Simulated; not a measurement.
**C₃H₁₁NSi: a few steps of dynamics**

Aim: follow C₃H₁₁NSi for 30 steps with a Nosé-Hoover thermostat (1000 K) and see how far bonds stretch and how energy moves between motion and potential.

The runs use an electronic-structure code, Gaussian basis; revPBE/6-31G* with D4 dispersion.

### 1 The relaxed structure

An earlier PBE0-D4 in a triple-zeta def2 set relaxation fixed the geometry.

SMILES `CCN(C)[SiH3]`, 16 atoms, charge 0, spin multiplicity 1.

Atoms are counted from 1 here; the program's logs count them from 0.

Bond lengths: C1–C2 1.522 Å, C1–H6 1.092 Å, C1–H7 1.093 Å, C1–H8 1.093 Å, C2–N3 1.448 Å, C2–H9 1.095 Å, C2–H10 1.099 Å, N3–C4 1.443 Å, N3–Si5 1.716 Å, C4–H11 1.099 Å, C4–H12 1.097 Å, C4–H13 1.093 Å, Si5–H14 1.487 Å, Si5–H15 1.488 Å, Si5–H16 1.497 Å. Angles: C2–C1–H6 111.6°, C2–C1–H7 110.9°, C2–C1–H8 110.6°, H6–C1–H7 108.0°, H6–C1–H8 107.6°, H7–C1–H8 108.1°, C1–C2–N3 115.0°, C1–C2–H9 109.3°, C1–C2–H10 109.3°, N3–C2–H9 108.2°, N3–C2–H10 108.4°, H9–C2–H10 106.3°, C2–N3–C4 115.2°, C2–N3–Si5 121.3°, C4–N3–Si5 120.9°, N3–C4–H11 113.7°, N3–C4–H12 110.2°, N3–C4–H13 110.1° and more.

### 2 Dynamics

The input, in.yaml:

```yaml
crystal:
  periodic: [false, false, false]
  atoms:
    - {symbol: C, position_ang: [0.242641, -1.648299, -0.958131]}
    - {symbol: C, position_ang: [0.940344, -0.636591, -0.059822]}
    - {symbol: N, position_ang: [0.147821, 0.526552, 0.281419]}
    - {symbol: C, position_ang: [-0.095071, 1.445131, -0.805046]}
    - {symbol: Si, position_ang: [-0.817526, 0.563927, 1.700177]}
    - {symbol: H, position_ang: [-0.041930, -1.205929, -1.915553]}
    - {symbol: H, position_ang: [-0.662926, -2.033356, -0.482290]}
    - {symbol: H, position_ang: [0.902188, -2.494220, -1.168202]}
    - {symbol: H, position_ang: [1.245071, -1.128017, 0.869844]}
    - {symbol: H, position_ang: [1.865361, -0.295617, -0.545993]}
    - {symbol: H, position_ang: [-0.761215, 1.044972, -1.581807]}
    - {symbol: H, position_ang: [0.851429, 1.718276, -1.288371]}
    - {symbol: H, position_ang: [-0.548646, 2.364104, -0.425973]}
    - {symbol: H, position_ang: [-0.071373, -0.142884, 2.775258]}
    - {symbol: H, position_ang: [-1.058687, 1.987896, 2.056967]}
    - {symbol: H, position_ang: [-2.160278, -0.088650, 1.591824]}
basis:
  gaussian: {orbitals: "6-31G*"}
hamiltonian: {xc: {name: revPBE}, dispersion: d4}
md: {timestep: 0.5 fs, n_steps: 30, ensemble: nvt_nose_hoover, temperature: 1000, initial_velocities: maxwell_boltzmann, seed: 313}
```

Command:

```
$ dft run in.yaml --threads 4 --pin off --events-out ev --progress --plain --max-ram 11315MiB
```

Output (excerpt; [...] marks lines left out):

```text
Functional definition: revPBE
  name "revPBE"
  cite "Zhang & Yang, Phys. Rev. Lett. 80, 890 (1998) doi:10.1103/PhysRevLett.80.890"
  cite "Perdew, Burke & Ernzerhof, Phys. Rev. Lett. 77, 3865 (1996) doi:10.1103/PhysRevLett.77.3865"
[...]
1379 factors; their error is unknown
[...]
mean field -12654.28383873 eV, -465.0363536917 hartree, gradient 4.2e-5 eV, S^2 0.000000; 0 other end points of the search recorded, 0 dependent functions left out
[...]
reference -12654.28387949 eV, -465.0363551895 hartree; 25, 25 occupied and 76, 76 virtual orbitals, 1379 factors
md step     0: t =     0.00 fs  T =  1000.0 K  F+E_penalty+E_count = -12655.39526086 eV  E_kin = 1.809640 eV  conserved = -12653.58562087 eV  (28 SCF iters)
[...]
md step     7: t =     3.50 fs  T =   593.7 K  F+E_penalty+E_count = -12654.65530456 eV  E_kin = 1.074365 eV  conserved = -12653.58108893 eV  (30 SCF iters, 3 dispersion substeps)
[...]
md step    14: t =     7.00 fs  T =   304.4 K  F+E_penalty+E_count = -12654.13058018 eV  E_kin = 0.550861 eV  conserved = -12653.58062890 eV  (30 SCF iters, 3 dispersion substeps)
[...]
md step    21: t =    10.50 fs  T =   464.9 K  F+E_penalty+E_count = -12654.42163166 eV  E_kin = 0.841302 eV  conserved = -12653.58293763 eV  (31 SCF iters, 3 dispersion substeps)
[...]
Total energy: -12654.45960019 eV, -465.0428128061 hartree
Atom 0 at     0.208836    -1.763610    -0.944900 Å, force     0.566919     1.067028     0.370394 eV/Å
Atom 1 at     0.952437    -0.600452     0.014325 Å, force    -0.591997    -1.874358     0.001465 eV/Å
Atom 2 at     0.172098     0.590190     0.257162 Å, force    -0.979218     0.511290     1.102759 eV/Å
Atom 3 at    -0.111535     1.533101    -0.805055 Å, force     0.182874     0.140346    -1.143077 eV/Å
Atom 4 at    -0.814116     0.532614     1.675648 Å, force    -0.039654    -0.339527     0.412338 eV/Å
Atom 5 at     0.273130    -1.188108    -1.938382 Å, force    -0.526001    -1.356215     0.781506 eV/Å
Atom 6 at    -0.855280    -2.061849    -0.676749 Å, force     0.795096     0.935575    -0.080491 eV/Å
Atom 7 at     0.726191    -2.773259    -0.984597 Å, force     0.163787     1.146813    -0.108991 eV/Å
Atom 8 at     1.420892    -0.968308     1.004382 Å, force    -0.958592     0.175488    -1.249966 eV/Å
Atom 9 at     1.770133    -0.250701    -0.573617 Å, force     1.328479     0.049143    -0.887588 eV/Å
Atom 10 at    -0.971901     1.195447    -1.450516 Å, force     0.827047     0.036831    -0.252107 eV/Å
Atom 11 at     0.856605     1.710312    -1.342004 Å, force    -0.620501    -0.345470    -0.462210 eV/Å
Atom 12 at    -0.408950     2.573913    -0.536326 Å, force     0.062602    -0.465867     0.942886 eV/Å
Atom 13 at     0.008699    -0.415732     2.463068 Å, force     0.104055     0.110664     0.745739 eV/Å
Atom 14 at    -1.085458     1.903999     2.166876 Å, force     0.171584     0.370593     0.199027 eV/Å
Atom 15 at    -2.152534    -0.115833     1.733021 Å, force    -0.486479    -0.162334    -0.371684 eV/Å
Dipole moment:     0.082539     0.054920    -0.223761 e Å
```

It took 42 s on 4 threads of Arm Neoverse V1, shared host.

### 3 The trajectory

Every 2 steps, with energies from the start:

```tsv
time (fs)	T (K)	potential (meV)	conserved (meV)	C1–C2 (Å)
0.0	1000	0.0	0.00	1.522
1.0	943	104.3	1.39	1.547
2.0	802	361.4	3.92	1.571
3.0	657	626.2	4.70	1.594
4.0	537	842.9	4.38	1.616
5.0	436	1024.7	4.50	1.637
6.0	357	1169.8	4.75	1.657
7.0	304	1264.7	4.99	1.674
8.0	291	1290.6	5.53	1.689
9.0	331	1216.9	5.42	1.700
10.0	419	1056.7	3.70	1.706
11.0	500	909.7	1.99	1.708
12.0	521	873.4	2.35	1.707
13.0	493	927.2	4.27	1.701
14.0	474	963.9	5.05	1.692
15.0	489	935.7	4.27	1.681
```

Positions (Å) and forces (eV/Å) at 15.0 fs:

```xyz
16

C     0.209   -1.764   -0.945    0.567    1.067    0.370
C     0.952   -0.600    0.014   -0.592   -1.874    0.001
N     0.172    0.590    0.257   -0.979    0.511    1.103
C    -0.112    1.533   -0.805    0.183    0.140   -1.143
Si   -0.814    0.533    1.676   -0.040   -0.340    0.412
H     0.273   -1.188   -1.938   -0.526   -1.356    0.782
H    -0.855   -2.062   -0.677    0.795    0.936   -0.080
H     0.726   -2.773   -0.985    0.164    1.147   -0.109
H     1.421   -0.968    1.004   -0.959    0.175   -1.250
H     1.770   -0.251   -0.574    1.328    0.049   -0.888
H    -0.972    1.195   -1.451    0.827    0.037   -0.252
H     0.857    1.710   -1.342   -0.621   -0.345   -0.462
H    -0.409    2.574   -0.536    0.063   -0.466    0.943
H     0.009   -0.416    2.463    0.104    0.111    0.746
H    -1.085    1.904    2.167    0.172    0.371    0.199
H    -2.153   -0.116    1.733   -0.486   -0.162   -0.372
```

### 4 Summary of results

```
                              quantity                          value
                                length             30 steps of 0.5 fs
     temperature, first and last frame                    1000, 489 K
              temperature, second half  mean 433 K, from 291 to 521 K
                swing of the potential                       1291 meV
largest change of the conserved energy                       5.66 meV
                        range of C1–C2               1.522 to 1.708 Å
```

In words: From 1000 K at the start the temperature swings between 291 and 1000 K: with 16 atoms it has no steady value yet; energy flows between kinetic and potential parts, and any thermostat adds or takes heat. The conserved energy moves by 5.66 meV, 0.4 % of the potential's swing, so the step is short enough for this stretch. C1–C2 swings most, by 0.19 Å; no bond breaks. A run of 15 fs gives no averages.
